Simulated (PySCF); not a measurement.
# trimethylsilane (C3H10Si): electronic excitations at several levels of theory

How much do the electronic excitations of trimethylsilane (C3H10Si) (`C[SiH](C)C`) depend on the level of theory, and what does each level cost?

The runs use PySCF 2.14.0, with density-fitted response routines of our own; the level of theory stands in each step. All values are computed, except where a source is named. Atoms count from 0, in the outputs and in this text.

**The experiment to reproduce.**

From NIST CCCBDB Release 22 (SRD 101), experimental dipoles, for the gas: dipole moment 0.525 D.

The runs below are set against these values where they give the same quantity.

## 1. Starting geometry

14 atoms, charge 0, multiplicity 1; geometry from: GFN2-xTB. The atoms were then displaced at random by about 0.03 Å, so the start is not that level's minimum.

Bonds of the start (Å): C0–Si1 1.85, Si1–C2 1.94, Si1–C3 1.99, C0–H4 1.17, C0–H5 1.08, C0–H6 1.10, Si1–H7 1.46, C2–H8 1.11, C2–H9 1.04, C2–H10 1.06, C3–H11 1.04, C3–H12 0.95, C3–H13 1.12.

## 2. Optimising the geometry at PBE0-D3(BJ)/def2-SVP

The job: settings as JSON, then the geometry in Å.

```
{"job": {"xc": "PBE0", "basis": "def2-SVP", "d3": "d3bj", "grid": 1, "shake": 0.03, "kind": "geom"}, "charge": 0, "multiplicity": 1}
C      0.169930     1.650200    -0.476530
Si    -0.109420     0.098650     0.492240
C     -1.614140    -0.891720    -0.229960
C      1.602780    -0.909920     0.351220
H     -0.791850     2.322290    -0.455150
H      0.282800     1.545970    -1.548840
H      0.968450     2.311050    -0.113890
H     -0.304540     0.453210     1.899440
H     -1.722820    -1.783550     0.415100
H     -1.389110    -1.171100    -1.209710
H     -2.501610    -0.320260    -0.142830
H      1.739810    -1.176750    -0.649500
H      2.272160    -0.339350     0.721260
H      1.376770    -1.833470     0.946060
```

Started as:

```
$ OMP_NUM_THREADS=1 python probes_run.py task.json out
```

The driver reads the jobs from task.json and runs them one after another.

Output:

```text
step   0  E = -409.37654976  max force = 0.157016
step   1  E = -409.41238787  max force = 0.023946
step   2  E = -409.41441829  max force = 0.003764
step   3  E = -409.41460209  max force = 0.000745
step   4  E = -409.41460873  max force = 0.000476
step   5  E = -409.41461089  max force = 0.000112
optimisation converged
```

It took 15 s on 1 thread of Intel Xeon 6975P-C, shared host; peak memory 0.45 GiB.

Relaxation path:

| step | energy from step 0 (eV) | largest force component (eV/Å) |
| --- | --- | --- |
| 0 | 0.0000 | 8.0741 |
| 1 | -0.9752 | 1.2314 |
| 2 | -1.0305 | 0.1936 |
| 3 | -1.0355 | 0.0383 |
| 4 | -1.0356 | 0.0245 |
| 5 | -1.0357 | 0.0058 |

Distances of close pairs at the start and the end, largest changes first:

| bond | before (Å) | after (Å) | change (Å) |
| --- | --- | --- | --- |
| C3–H12 | 0.954 | 1.101 | +0.147 |
| Si1–C3 | 1.992 | 1.882 | -0.110 |
| C0–H4 | 1.174 | 1.101 | -0.072 |
| C2–H9 | 1.043 | 1.102 | +0.059 |
| Si1–C2 | 1.941 | 1.883 | -0.058 |
| C3–H11 | 1.045 | 1.102 | +0.057 |
| C2–H10 | 1.059 | 1.101 | +0.042 |
| Si1–H7 | 1.464 | 1.501 | +0.037 |

The end geometry stands in the next job.

| at the end point | value |
| --- | --- |
| point group (found at 0.08 Å tolerance) | C3v |
| rotational constants (GHz, main isotopes) | 5.280, 5.273, 3.121 |
| dipole moment (D) | 0.60 |

## 3. Excited states and response: wB97X-D/def2-SVPD

The job: settings as JSON, then the geometry in Å.

```
{"job": {"kind": "uv", "xc": "wB97X-D", "basis": "def2-SVPD", "ip": true}, "charge": 0, "multiplicity": 1}
C      0.116510     1.708884    -0.496498
Si    -0.086484     0.108327     0.472900
C     -1.551087    -0.873064    -0.187302
C      1.486631    -0.919839     0.364419
H     -0.790416     2.330380    -0.432638
H      0.308295     1.499925    -1.561277
H      0.960210     2.302923    -0.111669
H     -0.343244     0.445690     1.913121
H     -1.704583    -1.795945     0.393837
H     -1.388321    -1.159579    -1.238754
H     -2.480610    -0.284673    -0.137517
H      1.705983    -1.191750    -0.680581
H      2.352651    -0.364270     0.756935
H      1.393674    -1.851759     0.943934
```

With the program's defaults for keys left out, this is: TDDFT wB97X-D/def2-SVPD, vertical, gas phase, core orbitals frozen in the response.

Output:

```text
coarse grid: 11088 points
cycle   1  E = -409.5637706110  dE = -3.698e-02  |g| = 3.133e-01  |ddm| = 4.168e+00
cycle   2  E = -409.5784463897  dE = -1.468e-02  |g| = 2.159e-01  |ddm| = 6.211e-01
cycle   3  E = -409.5903490004  dE = -1.190e-02  |g| = 1.733e-02  |ddm| = 2.903e-01
cycle   4  E = -409.5904695008  dE = -1.205e-04  |g| = 3.210e-03  |ddm| = 6.079e-02
cycle   5  E = -409.5904731160  dE = -3.615e-06  |g| = 7.199e-04  |ddm| = 1.115e-02
final grid: 99272 points
cycle   6  E = -409.6495410515  dE = -6.651e-05  |g| = 3.073e-03  |ddm| = 1.072e-01
cycle   7  E = -409.6495430174  dE = -1.966e-06  |g| = 1.959e-03  |ddm| = 1.647e-02
cycle   8  E = -409.6495439566  dE = -9.392e-07  |g| = 2.882e-04  |ddm| = 2.916e-03
cycle   9  E = -409.6495439896  dE = -3.298e-08  |g| = 4.801e-05  |ddm| = 1.185e-03
cycle  10  E = -409.6495439906  dE = -1.044e-09  |g| = 1.264e-05  |ddm| = 1.585e-04
cycle  11  E = -409.6495439907  dE = -8.879e-11  |g| = 4.515e-06  |ddm| = 5.170e-05
converged SCF energy = -409.6495439907

Static polarisability (au): isotropic 65.444, principal 60.313 67.997 68.022

Singlet excitations
state   eV       nm        f      main configurations
  1   8.4950    145.9   0.10184   H->L 0.84
  2   8.4962    145.9   0.10252   H-1->L 0.83
  3   8.7042    142.4   0.01330   H-2->L 0.87
  4   9.0940    136.3   0.05954   H-2->L+1 0.77, H-2->L+5 0.10
  5   9.0994    136.3   0.05936   H-2->L+2 0.77, H-2->L+6 0.10
  6   9.1175    136.0   0.08874   H->L+1 0.31, H-1->L+2 0.30, H-1->L+1 0.13
  7   9.1436    135.6   0.00008   H-1->L+1 0.30, H->L+2 0.28, H->L+1 0.13
  8   9.2337    134.3   0.03818   H->L+2 0.39, H-1->L+1 0.36
  9   9.2357    134.2   0.03878   H-1->L+2 0.40, H->L+1 0.35
 10   9.7324    127.4   0.01759   H->L+3 0.55, H-1->L+3 0.33

Triplet excitations (Tamm-Dancoff, eV): 8.2831 8.2839 8.4311 8.7597
Vertical ionisation energy (delta-SCF) = 10.7123 eV
```

It took 42 s on 1 thread of Intel Xeon 6975P-C, shared host; peak memory 0.74 GiB.

The orbitals next to the gap, with their largest atomic shares:

| orbital | eV | atoms |
| --- | --- | --- |
| HOMO−3 | -12.61 | C3 18 %, C0 18 %, C2 18 % |
| HOMO−2 | -10.54 | H7 32 %, Si1 31 %, C0 9 % |
| HOMO−1 | -10.44 | C2 35 %, Si1 21 %, C0 12 % |
| HOMO | -10.44 | C3 28 %, C0 26 %, Si1 21 % |
| LUMO | 2.24 | Si1 25 %, C0 11 %, C2 11 % |
| LUMO+1 | 2.91 | C3 21 %, Si1 11 %, H7 9 % |
| LUMO+2 | 2.91 | C0 17 %, C2 15 %, Si1 10 % |

With each of the 10 states as a Gaussian band of 0.4 eV half-width at 1/e, the curve within the window shown has maxima at 137 nm (ε 12,000) L/(mol cm). Beyond the last state computed it falls off for lack of states. The curve at chosen wavelengths:

```json
{"nm": "124", "ε (L/mol/cm)": "504"}
{"nm": "125", "ε (L/mol/cm)": "749"}
{"nm": "127", "ε (L/mol/cm)": "1569"}
{"nm": "128", "ε (L/mol/cm)": "2247"}
{"nm": "129", "ε (L/mol/cm)": "3177"}
{"nm": "131", "ε (L/mol/cm)": "5839"}
{"nm": "132", "ε (L/mol/cm)": "7442"}
{"nm": "133", "ε (L/mol/cm)": "9039"}
{"nm": "135", "ε (L/mol/cm)": "11506"}
{"nm": "136", "ε (L/mol/cm)": "12125"}
{"nm": "137", "ε (L/mol/cm)": "12305"}
{"nm": "139", "ε (L/mol/cm)": "11741"}
{"nm": "140", "ε (L/mol/cm)": "11291"}
{"nm": "141", "ε (L/mol/cm)": "10897"}
{"nm": "142", "ε (L/mol/cm)": "10615"}
{"nm": "144", "ε (L/mol/cm)": "10290"}
{"nm": "145", "ε (L/mol/cm)": "10097"}
{"nm": "146", "ε (L/mol/cm)": "9771"}
{"nm": "148", "ε (L/mol/cm)": "8546"}
{"nm": "149", "ε (L/mol/cm)": "7660"}
{"nm": "150", "ε (L/mol/cm)": "6656"}
{"nm": "152", "ε (L/mol/cm)": "4566"}
{"nm": "153", "ε (L/mol/cm)": "3606"}
{"nm": "154", "ε (L/mol/cm)": "2762"}
{"nm": "156", "ε (L/mol/cm)": "1483"}
{"nm": "157", "ε (L/mol/cm)": "1042"}
```

Further results of this job:

| property | computed | measured |
| --- | --- | --- |
| dipole moment (D) | 0.57 | 0.53 |
| polarisability (Å³) | 9.70 | – |
| HOMO–LUMO gap (eV) | 12.68 | – |
| −ε(HOMO) (eV) | 10.44 | – |

Measured: gas; NIST CCCBDB Release 22 (SRD 101), experimental dipoles.

## 4. Excited states and response: LC-wPBE/def2-SVPD

Settings changed since step 3:

```diff
@@ -1,2 +1,2 @@
-{"job": {"kind": "uv", "xc": "wB97X-D", "basis": "def2-SVPD", "ip": true}, "charge": 0, "multiplicity": 1}
+{"job": {"kind": "uv", "xc": "LC-wPBE", "basis": "def2-SVPD", "ip": true}, "charge": 0, "multiplicity": 1}
 C      0.116510     1.708884    -0.496498
```

With the program's defaults for keys left out, this is: TDDFT LC-wPBE/def2-SVPD, vertical, gas phase, core orbitals frozen in the response.

Output:

```text
coarse grid: 11088 points
cycle   1  E = -409.4396726726  dE =  1.035e-02  |g| = 2.616e-01  |ddm| = 4.106e+00
cycle   2  E = -409.4562986458  dE = -1.663e-02  |g| = 1.318e-01  |ddm| = 4.727e-01
cycle   3  E = -409.4607558957  dE = -4.457e-03  |g| = 2.806e-02  |ddm| = 2.195e-01
cycle   4  E = -409.4610292661  dE = -2.734e-04  |g| = 2.721e-03  |ddm| = 7.908e-02
cycle   5  E = -409.4610285493  dE =  7.168e-07  |g| = 6.919e-04  |ddm| = 1.361e-02
final grid: 99272 points
cycle   6  E = -409.5307151390  dE = -2.160e-05  |g| = 3.816e-03  |ddm| = 4.787e-02
cycle   7  E = -409.5307172965  dE = -2.157e-06  |g| = 2.534e-03  |ddm| = 1.037e-02
cycle   8  E = -409.5307188765  dE = -1.580e-06  |g| = 1.389e-04  |ddm| = 3.265e-03
cycle   9  E = -409.5307188889  dE = -1.243e-08  |g| = 3.907e-05  |ddm| = 7.765e-04
cycle  10  E = -409.5307188898  dE = -8.789e-10  |g| = 1.121e-05  |ddm| = 1.408e-04
converged SCF energy = -409.5307188898

Static polarisability (au): isotropic 63.845, principal 59.020 66.247 66.268

Singlet excitations
state   eV       nm        f      main configurations
  1   8.9568    138.4   0.12221   H->L 0.76
  2   8.9580    138.4   0.12299   H-1->L 0.76
  3   9.1758    135.1   0.02961   H-2->L 0.76, H-2->L+3 0.12
  4   9.4378    131.4   0.05517   H-2->L+1 0.60, H-2->L+5 0.16
  5   9.4443    131.3   0.05487   H-2->L+2 0.60, H-2->L+6 0.16
  6   9.5618    129.7   0.13552   H->L+1 0.31, H-1->L+2 0.30, H-2->L+3 0.13
  7   9.5999    129.2   0.00003   H-1->L+1 0.27, H->L+2 0.26
  8   9.7400    127.3   0.02128   H->L+2 0.30, H-1->L+1 0.28
  9   9.7439    127.2   0.02227   H-1->L+2 0.31, H->L+1 0.28
 10  10.2676    120.8   0.01635   H->L+3 0.51, H-1->L+3 0.27

Triplet excitations (Tamm-Dancoff, eV): 8.5549 8.5850 8.5869 8.8194
Vertical ionisation energy (delta-SCF) = 10.9365 eV
```

Wall time 67 s (1 thread of Intel Xeon 6975P-C, shared host); peak memory 0.66 GiB.

This run: HOMO -11.32 eV, LUMO 2.34 eV; lowest singlet 8.96 eV.

## 5. Excited states and response: PBE0/6-31G*

Settings changed since step 4:

```diff
@@ -1,2 +1,2 @@
-{"job": {"kind": "uv", "xc": "LC-wPBE", "basis": "def2-SVPD", "ip": true}, "charge": 0, "multiplicity": 1}
+{"job": {"kind": "uv", "xc": "PBE0", "basis": "6-31G*"}, "charge": 0, "multiplicity": 1}
 C      0.116510     1.708884    -0.496498
```

Method: TDDFT PBE0/6-31G*, vertical, gas phase, core orbitals frozen in the response.

Output:

```text
coarse grid: 11088 points
cycle   1  E = -409.5388975140  dE = -7.961e-02  |g| = 4.955e-01  |ddm| = 2.909e+00
cycle   2  E = -409.5278654583  dE =  1.103e-02  |g| = 5.285e-01  |ddm| = 8.920e-01
cycle   3  E = -409.6032912303  dE = -7.543e-02  |g| = 1.520e-02  |ddm| = 4.728e-01
cycle   4  E = -409.6033677473  dE = -7.652e-05  |g| = 5.510e-03  |ddm| = 3.112e-02
cycle   5  E = -409.6033783276  dE = -1.058e-05  |g| = 4.840e-04  |ddm| = 8.123e-03
cycle   6  E = -409.6033784033  dE = -7.567e-08  |g| = 8.805e-05  |ddm| = 7.426e-04
final grid: 99272 points
cycle   7  E = -409.5588603270  dE = -1.117e-05  |g| = 7.414e-03  |ddm| = 1.385e-02
cycle   8  E = -409.5588569549  dE =  3.372e-06  |g| = 8.320e-03  |ddm| = 1.321e-02
cycle   9  E = -409.5588750906  dE = -1.814e-05  |g| = 1.283e-04  |ddm| = 6.850e-03
cycle  10  E = -409.5588750952  dE = -4.562e-09  |g| = 4.844e-05  |ddm| = 2.272e-04
cycle  11  E = -409.5588750959  dE = -7.396e-10  |g| = 5.852e-06  |ddm| = 6.404e-05
converged SCF energy = -409.5588750959

Static polarisability (au): isotropic 53.725, principal 49.900 55.626 55.650

Singlet excitations
state   eV       nm        f      main configurations
  1   9.2498    134.0   0.00000   H-1->L 0.38, H->L+1 0.36, H->L 0.13
  2   9.3742    132.3   0.00848   H-2->L 0.47, H->L 0.21, H-1->L+1 0.19
  3   9.3787    132.2   0.00930   H-2->L+1 0.46, H->L+1 0.21, H-1->L 0.19
  4   9.4789    130.8   0.02974   H->L 0.35, H-1->L+1 0.34, H->L+1 0.12
  5   9.5095    130.4   0.01972   H->L+2 0.71, H-1->L+2 0.10
  6   9.5130    130.3   0.02174   H-1->L+2 0.72, H->L+2 0.11
  7   9.5826    129.4   0.21622   H-2->L 0.48, H-1->L+1 0.16, H->L 0.14
  8   9.5838    129.4   0.21839   H-2->L+1 0.48, H->L+1 0.14, H-1->L 0.13
  9   9.7826    126.7   0.00020   H-2->L+2 0.94
 10  10.5629    117.4   0.01635   H->L+3 0.55, H-1->L+3 0.38

Triplet excitations (Tamm-Dancoff, eV): 8.6885 8.7270 8.7298 8.9744
```

Wall time 4.4 s (1 thread of Intel Xeon 6975P-C, shared host); peak memory 0.47 GiB.

Key values: HOMO -8.36 eV, LUMO 2.40 eV; lowest singlet 9.25 eV.

## 6. Ultraviolet spectrum: PBE0/def2-SVP

Settings changed since step 5:

```diff
@@ -1,2 +1,2 @@
-{"job": {"kind": "uv", "xc": "PBE0", "basis": "6-31G*"}, "charge": 0, "multiplicity": 1}
+{"job": {"kind": "uv", "xc": "PBE0", "basis": "def2-SVP"}, "charge": 0, "multiplicity": 1}
 C      0.116510     1.708884    -0.496498
```

With the program's defaults for keys left out, this is: TDDFT PBE0/def2-SVP, vertical, gas phase, core orbitals frozen in the response.

Output:

```text
coarse grid: 11088 points
cycle   1  E = -409.2968865410  dE = -1.059e-01  |g| = 4.555e-01  |ddm| = 3.326e+00
cycle   2  E = -409.2861967546  dE =  1.069e-02  |g| = 4.954e-01  |ddm| = 9.179e-01
cycle   3  E = -409.3528710202  dE = -6.667e-02  |g| = 1.562e-02  |ddm| = 4.735e-01
cycle   4  E = -409.3529469708  dE = -7.595e-05  |g| = 6.765e-03  |ddm| = 3.334e-02
cycle   5  E = -409.3529621305  dE = -1.516e-05  |g| = 6.993e-04  |ddm| = 9.923e-03
cycle   6  E = -409.3529622967  dE = -1.661e-07  |g| = 1.789e-04  |ddm| = 1.295e-03
final grid: 99272 points
cycle   7  E = -409.4057697495  dE = -1.668e-05  |g| = 7.024e-03  |ddm| = 1.962e-02
cycle   8  E = -409.4057663084  dE =  3.441e-06  |g| = 7.899e-03  |ddm| = 1.323e-02
cycle   9  E = -409.4057828295  dE = -1.652e-05  |g| = 1.228e-04  |ddm| = 7.171e-03
cycle  10  E = -409.4057828340  dE = -4.535e-09  |g| = 4.845e-05  |ddm| = 2.583e-04
cycle  11  E = -409.4057828348  dE = -7.535e-10  |g| = 5.594e-06  |ddm| = 6.776e-05
converged SCF energy = -409.4057828348

Static polarisability (au): isotropic 57.335, principal 53.601 59.190 59.215

Singlet excitations
state   eV       nm        f      main configurations
  1   8.9005    139.3   0.08837   H->L 0.94
  2   8.9025    139.3   0.08907   H-1->L 0.94
  3   9.0841    136.5   0.00234   H-2->L 0.98
  4   9.3477    132.6   0.00001   H-1->L+1 0.42, H->L+2 0.41
  5   9.4434    131.3   0.00444   H-2->L+1 0.67, H->L+1 0.09, H-1->L+2 0.09
  6   9.4475    131.2   0.00381   H-2->L+2 0.67, H->L+2 0.10, H-1->L+1 0.09
  7   9.5339    130.0   0.11421   H->L+2 0.33, H-1->L+1 0.28, H-2->L+2 0.19
  8   9.5374    130.0   0.11459   H->L+1 0.41, H-1->L+2 0.21, H-2->L+1 0.19
  9   9.5451    129.9   0.02230   H-1->L+2 0.54, H->L+1 0.29
 10  10.0221    123.7   0.03043   H->L+3 0.53, H-1->L+3 0.35

Triplet excitations (Tamm-Dancoff, eV): 8.5360 8.5363 8.6900 8.8521
```

Wall time 6.3 s (1 thread of Intel Xeon 6975P-C, shared host); peak memory 0.53 GiB.

In short: HOMO -8.51 eV, LUMO 1.66 eV; lowest singlet 8.90 eV.

## 7. Ultraviolet spectrum: PBE0/def2-TZVP

Settings changed since step 6:

```diff
@@ -1,2 +1,2 @@
-{"job": {"kind": "uv", "xc": "PBE0", "basis": "def2-SVP"}, "charge": 0, "multiplicity": 1}
+{"job": {"kind": "uv", "xc": "PBE0", "basis": "def2-TZVP"}, "charge": 0, "multiplicity": 1}
 C      0.116510     1.708884    -0.496498
```

With the program's defaults for keys left out, this is: TDDFT PBE0/def2-TZVP, vertical, gas phase, core orbitals frozen in the response.

Output:

```text
coarse grid: 11088 points
cycle   1  E = -409.5830732752  dE = -9.307e-02  |g| = 5.091e-01  |ddm| = 2.423e+00
cycle   2  E = -409.5660163173  dE =  1.706e-02  |g| = 5.647e-01  |ddm| = 7.587e-01
cycle   3  E = -409.6480694008  dE = -8.205e-02  |g| = 2.202e-02  |ddm| = 4.174e-01
cycle   4  E = -409.6481829930  dE = -1.136e-04  |g| = 1.022e-02  |ddm| = 2.759e-02
cycle   5  E = -409.6482118187  dE = -2.883e-05  |g| = 1.026e-03  |ddm| = 8.656e-03
cycle   6  E = -409.6482121476  dE = -3.289e-07  |g| = 3.049e-04  |ddm| = 1.255e-03
final grid: 99272 points
cycle   7  E = -409.6380421703  dE = -4.251e-05  |g| = 7.422e-03  |ddm| = 3.869e-02
cycle   8  E = -409.6380382318  dE =  3.938e-06  |g| = 8.377e-03  |ddm| = 1.015e-02
cycle   9  E = -409.6380553872  dE = -1.716e-05  |g| = 2.149e-04  |ddm| = 5.437e-03
cycle  10  E = -409.6380553973  dE = -1.018e-08  |g| = 1.224e-04  |ddm| = 3.169e-04
cycle  11  E = -409.6380554017  dE = -4.304e-09  |g| = 1.032e-05  |ddm| = 1.074e-04
cycle  12  E = -409.6380554017  dE = -2.603e-11  |g| = 3.159e-06  |ddm| = 1.319e-05
converged SCF energy = -409.6380554017

Static polarisability (au): isotropic 64.107, principal 58.901 66.697 66.723

Singlet excitations
state   eV       nm        f      main configurations
  1   8.3711    148.1   0.08574   H->L 0.93
  2   8.3728    148.1   0.08635   H-1->L 0.93
  3   8.5884    144.4   0.00463   H-2->L 0.97
  4   8.7314    142.0   0.00002   H-1->L+1 0.37, H->L+2 0.34, H->L+1 0.15
  5   8.7960    141.0   0.00016   H-2->L+1 0.27, H->L+1 0.24, H-1->L+2 0.21
  6   8.7982    140.9   0.00037   H->L+2 0.26, H-2->L+2 0.25, H-1->L+1 0.21
  7   8.8599    139.9   0.02352   H-1->L+2 0.36, H->L+1 0.34, H-1->L+1 0.14
  8   8.8814    139.6   0.10139   H-2->L+1 0.65, H-1->L+2 0.16, H->L+1 0.12
  9   8.8820    139.6   0.10023   H-2->L+2 0.68, H->L+2 0.13, H-1->L+1 0.12
 10   9.6127    129.0   0.00133   H->L+3 0.83, H-1->L+3 0.13

Triplet excitations (Tamm-Dancoff, eV): 8.0615 8.0625 8.2289 8.3285
```

Wall time 14 s (1 thread of Intel Xeon 6975P-C, shared host); peak memory 0.81 GiB.

Key values: HOMO -8.52 eV, LUMO 1.07 eV; lowest singlet 8.37 eV.

## 8. Excited states and response: PBE0/aug-cc-pVDZ

Settings changed since step 7:

```diff
@@ -1,2 +1,2 @@
-{"job": {"kind": "uv", "xc": "PBE0", "basis": "def2-TZVP"}, "charge": 0, "multiplicity": 1}
+{"job": {"kind": "uv", "xc": "PBE0", "basis": "aug-cc-pVDZ"}, "charge": 0, "multiplicity": 1}
 C      0.116510     1.708884    -0.496498
```

Level: TDDFT PBE0/aug-cc-pVDZ, vertical, gas phase, core orbitals frozen in the response.

Output:

```text
coarse grid: 11088 points
cycle   1  E = -409.5190329759  dE = -5.233e-02  |g| = 4.818e-01  |ddm| = 7.921e+00
cycle   2  E = -409.5039075796  dE =  1.513e-02  |g| = 5.302e-01  |ddm| = 1.852e+00
cycle   3  E = -409.5804484196  dE = -7.654e-02  |g| = 2.013e-02  |ddm| = 9.779e-01
cycle   4  E = -409.5805736771  dE = -1.253e-04  |g| = 8.421e-03  |ddm| = 8.960e-02
cycle   5  E = -409.5805972054  dE = -2.353e-05  |g| = 8.415e-04  |ddm| = 2.290e-02
cycle   6  E = -409.5805974647  dE = -2.593e-07  |g| = 2.048e-04  |ddm| = 3.600e-03
final grid: 99272 points
cycle   7  E = -409.5892140573  dE = -1.711e-05  |g| = 7.582e-03  |ddm| = 1.398e-01
cycle   8  E = -409.5892094777  dE =  4.580e-06  |g| = 8.658e-03  |ddm| = 3.207e-02
cycle   9  E = -409.5892292730  dE = -1.980e-05  |g| = 1.607e-04  |ddm| = 1.611e-02
cycle  10  E = -409.5892292808  dE = -7.817e-09  |g| = 6.579e-05  |ddm| = 6.945e-04
cycle  11  E = -409.5892292823  dE = -1.454e-09  |g| = 7.075e-06  |ddm| = 1.795e-04
cycle  12  E = -409.5892292823  dE = -1.580e-11  |g| = 2.374e-06  |ddm| = 3.334e-05
converged SCF energy = -409.5892292823

Static polarisability (au): isotropic 67.667, principal 61.944 70.514 70.541

Singlet excitations
state   eV       nm        f      main configurations
  1   7.4251    167.0   0.06599   H->L 0.95
  2   7.4267    166.9   0.06627   H-1->L 0.95
  3   7.6042    163.0   0.00063   H-2->L 0.97
  4   7.9868    155.2   0.01267   H->L+1 0.69, H->L+2 0.15, H-1->L+2 0.10
  5   7.9875    155.2   0.01082   H->L+2 0.44, H-1->L+1 0.40
  6   7.9892    155.2   0.01771   H-1->L+2 0.59, H-1->L+1 0.26
  7   8.0107    154.8   0.00000   H-1->L+1 0.30, H->L+2 0.28, H-1->L+2 0.21
  8   8.0839    153.4   0.03900   H-2->L+1 0.88
  9   8.0845    153.4   0.03826   H-2->L+2 0.89
 10   8.1858    151.5   0.00006   H->L+3 0.94

Triplet excitations (Tamm-Dancoff, eV): 7.2911 7.2924 7.4394 7.7609
```

It took 13 s on 1 thread of Intel Xeon 6975P-C, shared host; peak memory 0.79 GiB.

This run: HOMO -8.52 eV, LUMO -0.11 eV; lowest singlet 7.43 eV.

[end of part 1 of 2]
